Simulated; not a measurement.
A first try at a comparison of functionals at one structure of BaTiO₃, space group R3m, using the program's Python interface.

`batio3.extxyz`
```text
5
Lattice="2.82736661 1.63238087 2.31839349 -2.82736661 1.63238087 2.31839349 0.0 -3.26476174 2.31839349" Properties=species:S:1:pos:R:3 pbc="T T T"
Ba    0.00000000    0.00000000    0.00000000
Ti   -0.00000000   -0.00000000    3.36978494
O     0.00000000    1.60332449    2.39884175
O    -1.38851974   -0.80166225    2.39884175
O     1.38851974   -0.80166225    2.39884175
```

Script `run_xc.py`:
```python
'''Functional comparison for BaTiO3 (totals differ with the potentials too).'''

import dft as az
from tabulate import tabulate


def main() -> None:
    batio3 = az.Crystal.from_extxyz('batio3.extxyz')

    model = batio3.calculation()
    model = model.basis(30 * az.bohr)
    model = model.kpoints(6)
    model = model.occupations(az.OccupationsMethod.FIXED)
    model = model.stress()

    rows = []
    for value in ['lda', 'blyp', 'pbesol']:
        report = model.functional(value).run(threads=1, pin='off').report
        rows.append((value, report['free_energy_ev'] / len(report['lattice']['sites']), report['n_iterations'], sum(report['stress_gpa'][i][i] for i in range(3)) / 3, report['n_kpoints']))

    print(tabulate(rows, headers=['functional', 'F/atom (eV)', 'iterations', 'P (GPa)', 'k-points'], floatfmt='.4f', tablefmt='github'))


if __name__ == '__main__':
    main()
```

`python run_xc.py` gives:
```text
Traceback (most recent call last):
  File "run_xc.py", line 25, in <module>
    main()
    ~~~~^^
  File "run_xc.py", line 11, in main
    model = model.basis(30 * az.bohr)
  ...
dft.errors.InputError: .basis: cutoff is an energy (a number in eV, or e.g. 30 * az.Ry), got a length: Length(angstrom=15.87531632709)
```
(Library frames cut from the traceback.)

Find the fault and give the corrected script.

The fault: the cutoff is given as a length, not an energy. The correction:

```diff
--- before
+++ after
@@ -10,3 +10,3 @@
     model = batio3.calculation()
-    model = model.basis(30 * az.bohr)
+    model = model.basis(31 * az.Ry)
     model = model.kpoints(6)
```

With that change:

`python run_xc.py` gives:
```text
| functional   |   F/atom (eV) |   iterations |   P (GPa) |   k-points |
|--------------|---------------|--------------|-----------|------------|
| lda          |    -1980.8903 |            8 |   -6.0619 |         32 |
| blyp         |    -2038.1480 |            7 |   10.5698 |         32 |
| pbesol       |    -2005.4961 |            7 |   -1.2474 |         32 |
```

Caveats:
- The run is spin-unpolarised.
- Pressure is positive in compression.
- The structure is a deposited one; some such entries were measured under pressure or heat, so a shift against it needn't be the functional's error alone.
- Total energies of different functionals can't be compared; pressures, moments and gaps at this one structure can.
- Hardware and time: 19 s on 1 thread of Arm Neoverse V1, on a shared host, peak memory 0.44 GiB.
